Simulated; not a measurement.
# MoO2 (singlet): PBE, r2SCAN, B97M-V, PBE0, B3LYP, wB97M-V, B2PLYP, RKS PBE0, RPA-PBE over displaced geometries, def2-SVP

Aim: run MoO2 (singlet) with these functionals over displaced geometries, and hold them against the top wave-function level at the same points.

Computed with an electronic-structure code, Gaussian basis. Level: def2-SVP, all electrons in the functionals, frozen cores in the correlation of double hybrids and RPA.

To be run: PBE, r2SCAN, B97M-V, PBE0, B3LYP, wB97M-V, B2PLYP, RKS PBE0, RPA-PBE, at charge 0, singlet; displaced geometry v1; displaced geometry v2.

4 further runs of the same task are left out: 1 that didn't finish, 3 set aside as unsound or not needed.

### Step 1. The geometry

The geometry is a PBE0/def2-TZVP stationary point (not a proven minimum). No spin-orbit coupling is included. Elements past krypton take def2 core potentials.

3 atoms, charge 0, spin multiplicity 1.

Atoms are counted from 1 here; the program's logs count them from 0.

Bond lengths: Mo1–O2 1.663 Å, Mo1–O3 1.663 Å. Angles: O2–Mo1–O3 104.6°.

No dispersion term is added; B97M-V, wB97M-V hold VV10 nonlocal correlation. B3LYP takes the VWN-RPA correlation.

The geometry shown and the zero of energy belong to the point charge 0, singlet. The yardstick, UCCSD(T), and other wave-function levels (R restricted, U unrestricted, valence and pair active spaces) come from earlier runs.

### Step 2. PBE, charge 0, singlet

Input file in.yaml:

```yaml
crystal:
  periodic: [false, false, false]
  atoms:
    - {symbol: Mo, position_ang: [0.000000, -0.254326, 0.000000]}
    - {symbol: O, position_ang: [0.000000, 0.762530, -1.315531]}
    - {symbol: O, position_ang: [0.000000, 0.762530, 1.315531]}
basis:
  gaussian: {orbitals: def2-SVP}
magnetization: {spin_polarized: true, initial_magnetization: 0}
hamiltonian: {xc: {name: PBE}}
output: {orbitals: {seedname: orbitals}}
```

Run with:

```sh
$ dft run in.yaml --threads 1 --pin off --events-out ev --progress --plain --max-ram 2393MiB
```

Standard output, shortened:

```text
Functional definition: PBE
  name "PBE"
  cite "Perdew, Burke & Ernzerhof, Phys. Rev. Lett. 77, 3865 (1996) doi:10.1103/PhysRevLett.77.3865"
  parent pbe
[...]
589 factors; their error is unknown
[...]
mean field -5943.53830121 eV, -218.4210038943 hartree, gradient 2.2e-5 eV, S^2 0.834797; 11 other end points of the search recorded, 0 dependent functions left out
reference -5943.53834870 eV, -218.4210056398 hartree; 15, 15 occupied and 44, 44 virtual orbitals, 589 factors
Total energy: -5943.53834870 eV, -218.4210056398 hartree
```

Wall time 15 s (1 thread of Arm Neoverse V2, shared host).

From the report: ⟨S²⟩ of the determinant 0.835 (pure singlet: 0.00). The determinant is far from a pure spin state, so its energy mixes those of several spin states (harmless only where they are near-degenerate, as at dissociation).

### Step 3. PBE, displaced geometry v1

Input file in.yaml:

```yaml
crystal:
  periodic: [false, false, false]
  atoms:
    - {symbol: Mo, position_ang: [-0.005790, -0.257706, 0.008119]}
    - {symbol: O, position_ang: [-0.006623, 0.743008, -1.318566]}
    - {symbol: O, position_ang: [0.041341, 0.802318, 1.269883]}
basis:
  gaussian: {orbitals: def2-SVP}
magnetization: {spin_polarized: true, initial_magnetization: 0}
hamiltonian: {xc: {name: PBE}}
output: {orbitals: {seedname: orbitals}}
```

Same command.

Standard output, shortened:

```text
Functional definition: PBE
  name "PBE"
  cite "Perdew, Burke & Ernzerhof, Phys. Rev. Lett. 77, 3865 (1996) doi:10.1103/PhysRevLett.77.3865"
  parent pbe
[...]
589 factors; their error is unknown
[...]
mean field -5943.49344501 eV, -218.4193554597 hartree, gradient 3.1e-5 eV, S^2 0.807327; 13 other end points of the search recorded, 0 dependent functions left out
reference -5943.49349229 eV, -218.4193571970 hartree; 15, 15 occupied and 44, 44 virtual orbitals, 589 factors
Total energy: -5943.49349229 eV, -218.4193571970 hartree
```

Wall time 16 s (1 thread of Arm Neoverse V2, shared host).

From the report: ⟨S²⟩ of the determinant 0.807 (pure singlet: 0.00). The determinant is far from a pure spin state, so its energy mixes those of several spin states (harmless only where they are near-degenerate, as at dissociation).

From charge 0, singlet: +44.9 meV.

### Step 4. PBE, displaced geometry v2

Input file in.yaml:

```yaml
crystal:
  periodic: [false, false, false]
  atoms:
    - {symbol: Mo, position_ang: [0.031655, -0.252366, -0.001877]}
    - {symbol: O, position_ang: [-0.133219, 0.772864, -1.305814]}
    - {symbol: O, position_ang: [-0.056599, 0.740440, 1.317068]}
basis:
  gaussian: {orbitals: def2-SVP}
magnetization: {spin_polarized: true, initial_magnetization: 0}
hamiltonian: {xc: {name: PBE}}
output: {orbitals: {seedname: orbitals}}
```

The command is unchanged.

Standard output, shortened:

```text
Functional definition: PBE
  name "PBE"
  cite "Perdew, Burke & Ernzerhof, Phys. Rev. Lett. 77, 3865 (1996) doi:10.1103/PhysRevLett.77.3865"
  parent pbe
[...]
589 factors; their error is unknown
[...]
mean field -5943.52620706 eV, -218.4205594429 hartree, gradient 2.3e-5 eV, S^2 0.830774; 11 other end points of the search recorded, 0 dependent functions left out
reference -5943.52625453 eV, -218.4205611870 hartree; 15, 15 occupied and 44, 44 virtual orbitals, 589 factors
Total energy: -5943.52625453 eV, -218.4205611870 hartree
```

It took 15 s on 1 thread of Arm Neoverse V2, shared host.

From the report: ⟨S²⟩ of the determinant 0.831 (pure singlet: 0.00). The determinant is far from a pure spin state, so its energy mixes those of several spin states (harmless only where they are near-degenerate, as at dissociation).

From charge 0, singlet: +12.1 meV.

### Step 5. r2SCAN, charge 0, singlet

Input file in.yaml:

```yaml
crystal:
  periodic: [false, false, false]
  atoms:
    - {symbol: Mo, position_ang: [0.000000, -0.254326, 0.000000]}
    - {symbol: O, position_ang: [0.000000, 0.762530, -1.315531]}
    - {symbol: O, position_ang: [0.000000, 0.762530, 1.315531]}
basis:
  gaussian: {orbitals: def2-SVP}
magnetization: {spin_polarized: true, initial_magnetization: 0}
hamiltonian: {xc: {name: r2SCAN}}
```

Same command.

Standard output, shortened:

```text
Functional definition: r2SCAN
  name "r2SCAN"
  cite "Furness, Kaplan, Ning, Perdew & Sun, J. Phys. Chem. Lett. 11, 8208 (2020) doi:10.1021/acs.jpclett.0c02405"
  cite "Furness, Kaplan, Ning, Perdew & Sun, J. Phys. Chem. Lett. 11, 9248 (2020) doi:10.1021/acs.jpclett.0c03077"
  parent r2scan
[...]
589 factors; their error is unknown
[...]
mean field -5945.50741049 eV, -218.4933673260 hartree, gradient 1.3e-5 eV, S^2 0.923268; 14 other end points of the search recorded, 0 dependent functions left out
reference -5945.50744353 eV, -218.4933685401 hartree; 15, 15 occupied and 44, 44 virtual orbitals, 589 factors
Total energy: -5945.50744353 eV, -218.4933685401 hartree
```

Run time: 49 s. Hardware: 1 thread of Arm Neoverse V2, shared host.

From the report: ⟨S²⟩ of the determinant 0.923 (pure singlet: 0.00). The determinant is far from a pure spin state, so its energy mixes those of several spin states (harmless only where they are near-degenerate, as at dissociation).

### Step 6. r2SCAN, displaced geometry v1

Input file in.yaml:

```yaml
crystal:
  periodic: [false, false, false]
  atoms:
    - {symbol: Mo, position_ang: [-0.005790, -0.257706, 0.008119]}
    - {symbol: O, position_ang: [-0.006623, 0.743008, -1.318566]}
    - {symbol: O, position_ang: [0.041341, 0.802318, 1.269883]}
basis:
  gaussian: {orbitals: def2-SVP}
magnetization: {spin_polarized: true, initial_magnetization: 0}
hamiltonian: {xc: {name: r2SCAN}}
output: {forces: true}
```

Launched as before.

Standard output:

```text
Functional definition: r2SCAN
  name "r2SCAN"
  cite "Furness, Kaplan, Ning, Perdew & Sun, J. Phys. Chem. Lett. 11, 8208 (2020) doi:10.1021/acs.jpclett.0c02405"
  cite "Furness, Kaplan, Ning, Perdew & Sun, J. Phys. Chem. Lett. 11, 9248 (2020) doi:10.1021/acs.jpclett.0c03077"
  parent r2scan
  parameter k0 = 0.174
  parameter k1 = 0.065
  parameter a1 = 4.9479
  exchange = r2scan_x(k0 = k0, k1 = k1, a1 = a1)
  correlation = r2scan_c
589 factors; their error is unknown
mean field evaluation 1: about -5932.0807 eV, gradient 5.9e1 eV
mean field evaluation 2: about -5619.0612 eV, gradient 2.4e2 eV
mean field evaluation 4: about -5943.1032 eV, gradient 1.9e1 eV
mean field evaluation 8: about -5945.0032 eV, gradient 5.7e-1 eV
mean field evaluation 16: about -5944.9804 eV, gradient 2.4e-4 eV
mean field evaluation 32: about -5945.4601 eV, gradient 2.7e-5 eV
mean field evaluation 64: about -5945.0538 eV, gradient 3.7e-6 eV
mean field evaluation 96: about -5944.9961 eV, gradient 5.6e-1 eV
mean field evaluation 128: about -5945.1259 eV, gradient 7.3e-1 eV
mean field -5945.46006462 eV, -218.4916273974 hartree, gradient 2.0e-5 eV, S^2 0.909116; 13 other end points of the search recorded, 0 dependent functions left out
the calculation of the forces begins
reference -5945.46009742 eV, -218.4916286026 hartree; 15, 15 occupied and 44, 44 virtual orbitals, 589 factors
Total energy: -5945.46009742 eV, -218.4916286026 hartree
Atom 0 at    -0.005790    -0.257706     0.008119 Å, force    -0.033462    -1.035220    -0.533993 eV/Å
Atom 1 at    -0.006623     0.743008    -1.318566 Å, force    -0.017859     0.255716    -1.319335 eV/Å
Atom 2 at     0.041341     0.802318     1.269883 Å, force     0.051321     0.779504     1.853328 eV/Å
Dipole moment:    -0.017356    -0.781175     0.035445 e Å
```

Run time: 50 s. Hardware: 1 thread of Arm Neoverse V2, shared host.

From the report: ⟨S²⟩ of the determinant 0.909 (pure singlet: 0.00). The determinant is far from a pure spin state, so its energy mixes those of several spin states (harmless only where they are near-degenerate, as at dissociation).

From charge 0, singlet: +47.3 meV.

### Step 7. r2SCAN, displaced geometry v2

Input file in.yaml:

```yaml
crystal:
  periodic: [false, false, false]
  atoms:
    - {symbol: Mo, position_ang: [0.031655, -0.252366, -0.001877]}
    - {symbol: O, position_ang: [-0.133219, 0.772864, -1.305814]}
    - {symbol: O, position_ang: [-0.056599, 0.740440, 1.317068]}
basis:
  gaussian: {orbitals: def2-SVP}
magnetization: {spin_polarized: true, initial_magnetization: 0}
hamiltonian: {xc: {name: r2SCAN}}
```

The command is unchanged.

Standard output, shortened:

```text
Functional definition: r2SCAN
  name "r2SCAN"
  cite "Furness, Kaplan, Ning, Perdew & Sun, J. Phys. Chem. Lett. 11, 8208 (2020) doi:10.1021/acs.jpclett.0c02405"
  cite "Furness, Kaplan, Ning, Perdew & Sun, J. Phys. Chem. Lett. 11, 9248 (2020) doi:10.1021/acs.jpclett.0c03077"
  parent r2scan
[...]
589 factors; their error is unknown
[...]
mean field -5945.49651823 eV, -218.4929670428 hartree, gradient 2.7e-5 eV, S^2 0.921241; 13 other end points of the search recorded, 0 dependent functions left out
reference -5945.49655124 eV, -218.4929682556 hartree; 15, 15 occupied and 44, 44 virtual orbitals, 589 factors
Total energy: -5945.49655124 eV, -218.4929682556 hartree
```

Wall time 52 s (1 thread of Arm Neoverse V2, shared host).

From the report: ⟨S²⟩ of the determinant 0.921 (pure singlet: 0.00). The determinant is far from a pure spin state, so its energy mixes those of several spin states (harmless only where they are near-degenerate, as at dissociation).

From charge 0, singlet: +10.9 meV.

### Step 8. B97M-V, charge 0, singlet

Input file in.yaml:

```yaml
crystal:
  periodic: [false, false, false]
  atoms:
    - {symbol: Mo, position_ang: [0.000000, -0.254326, 0.000000]}
    - {symbol: O, position_ang: [0.000000, 0.762530, -1.315531]}
    - {symbol: O, position_ang: [0.000000, 0.762530, 1.315531]}
basis:
  gaussian: {orbitals: def2-SVP}
magnetization: {spin_polarized: true, initial_magnetization: 0}
hamiltonian: {xc: {name: B97M-V}}
```

Same command.

Standard output, shortened:

```text
Functional definition: B97M-V
  name "B97M-V"
  cite "Mardirossian & Head-Gordon, J. Chem. Phys. 142, 074111 (2015) doi:10.1063/1.4907719"
  cite "Becke, J. Chem. Phys. 107, 8554 (1997) doi:10.1063/1.475007"
  cite "Vydrov & Van Voorhis, J. Chem. Phys. 133, 244103 (2010) doi:10.1063/1.3521275"
  # Of w^i u^j: cxij and so on, Table III.
[...]
  gx(w, u) = cx00 + cx01*u + cx02*u^2 + (cx10 + cx11*u)*w
[...]
  gos(w, u) = cos00 + cos01*u + cos03*u^3 + cos10*w + cos32*w^3*u^2
[...]
      + integral(e_c_pw_mod_opposite_spin*gos(b97_w_opposite, b97_u_opposite)) + vv10(b, c)
589 factors; their error is unknown
[...]
mean field -5944.78421936 eV, -218.4667905419 hartree, gradient 2.0e-5 eV, S^2 0.853463; 14 other end points of the search recorded, 0 dependent functions left out
reference -5944.78428989 eV, -218.4667931338 hartree; 15, 15 occupied and 44, 44 virtual orbitals, 589 factors
Total energy: -5944.78428989 eV, -218.4667931338 hartree
```

Run time: 87 s. Hardware: 1 thread of Arm Neoverse V2, shared host; peak memory 0.27 GiB.

From the report: ⟨S²⟩ of the determinant 0.853 (pure singlet: 0.00). The determinant is far from a pure spin state, so its energy mixes those of several spin states (harmless only where they are near-degenerate, as at dissociation).

### Step 9. B97M-V, displaced geometry v1

Input file in.yaml:

```yaml
crystal:
  periodic: [false, false, false]
  atoms:
    - {symbol: Mo, position_ang: [-0.005790, -0.257706, 0.008119]}
    - {symbol: O, position_ang: [-0.006623, 0.743008, -1.318566]}
    - {symbol: O, position_ang: [0.041341, 0.802318, 1.269883]}
basis:
  gaussian: {orbitals: def2-SVP}
magnetization: {spin_polarized: true, initial_magnetization: 0}
hamiltonian: {xc: {name: B97M-V}}
```

Same command.

Standard output, shortened:

```text
Functional definition: B97M-V
  name "B97M-V"
  cite "Mardirossian & Head-Gordon, J. Chem. Phys. 142, 074111 (2015) doi:10.1063/1.4907719"
  cite "Becke, J. Chem. Phys. 107, 8554 (1997) doi:10.1063/1.475007"
  cite "Vydrov & Van Voorhis, J. Chem. Phys. 133, 244103 (2010) doi:10.1063/1.3521275"
  # Of w^i u^j: cxij and so on, Table III.
[...]
  gx(w, u) = cx00 + cx01*u + cx02*u^2 + (cx10 + cx11*u)*w
[...]
  gos(w, u) = cos00 + cos01*u + cos03*u^3 + cos10*w + cos32*w^3*u^2
[...]
      + integral(e_c_pw_mod_opposite_spin*gos(b97_w_opposite, b97_u_opposite)) + vv10(b, c)
589 factors; their error is unknown
[...]
mean field -5944.74161659 eV, -218.4652249192 hartree, gradient 2.6e-5 eV, S^2 0.826550; 12 other end points of the search recorded, 0 dependent functions left out
reference -5944.74168676 eV, -218.4652274976 hartree; 15, 15 occupied and 44, 44 virtual orbitals, 589 factors
Total energy: -5944.74168676 eV, -218.4652274976 hartree
```

Run time: 71 s. Hardware: 1 thread of Arm Neoverse V2, shared host; peak memory 0.27 GiB.

From the report: ⟨S²⟩ of the determinant 0.827 (pure singlet: 0.00). The determinant is far from a pure spin state, so its energy mixes those of several spin states (harmless only where they are near-degenerate, as at dissociation).

From charge 0, singlet: +42.6 meV.

### Step 10. B97M-V, displaced geometry v2

Input file in.yaml:

```yaml
crystal:
  periodic: [false, false, false]
  atoms:
    - {symbol: Mo, position_ang: [0.031655, -0.252366, -0.001877]}
    - {symbol: O, position_ang: [-0.133219, 0.772864, -1.305814]}
    - {symbol: O, position_ang: [-0.056599, 0.740440, 1.317068]}
basis:
  gaussian: {orbitals: def2-SVP}
magnetization: {spin_polarized: true, initial_magnetization: 0}
hamiltonian: {xc: {name: B97M-V}}
```

Same command.

Standard output, shortened:

```text
Functional definition: B97M-V
  name "B97M-V"
  cite "Mardirossian & Head-Gordon, J. Chem. Phys. 142, 074111 (2015) doi:10.1063/1.4907719"
  cite "Becke, J. Chem. Phys. 107, 8554 (1997) doi:10.1063/1.475007"
  cite "Vydrov & Van Voorhis, J. Chem. Phys. 133, 244103 (2010) doi:10.1063/1.3521275"
  # Of w^i u^j: cxij and so on, Table III.
[...]
  gx(w, u) = cx00 + cx01*u + cx02*u^2 + (cx10 + cx11*u)*w
[...]
  gos(w, u) = cos00 + cos01*u + cos03*u^3 + cos10*w + cos32*w^3*u^2
[...]
      + integral(e_c_pw_mod_opposite_spin*gos(b97_w_opposite, b97_u_opposite)) + vv10(b, c)
589 factors; their error is unknown
[...]
mean field -5944.77429553 eV, -218.4664258479 hartree, gradient 1.8e-5 eV, S^2 0.849498; 14 other end points of the search recorded, 0 dependent functions left out
reference -5944.77436599 eV, -218.4664284373 hartree; 15, 15 occupied and 44, 44 virtual orbitals, 589 factors
Total energy: -5944.77436599 eV, -218.4664284373 hartree
```

Run time: 93 s. Hardware: 1 thread of Arm Neoverse V2, shared host; peak memory 0.27 GiB.

From the report: ⟨S²⟩ of the determinant 0.849 (pure singlet: 0.00). The determinant is far from a pure spin state, so its energy mixes those of several spin states (harmless only where they are near-degenerate, as at dissociation).

From charge 0, singlet: +9.9 meV.

(Continued in part 2 of 3.)
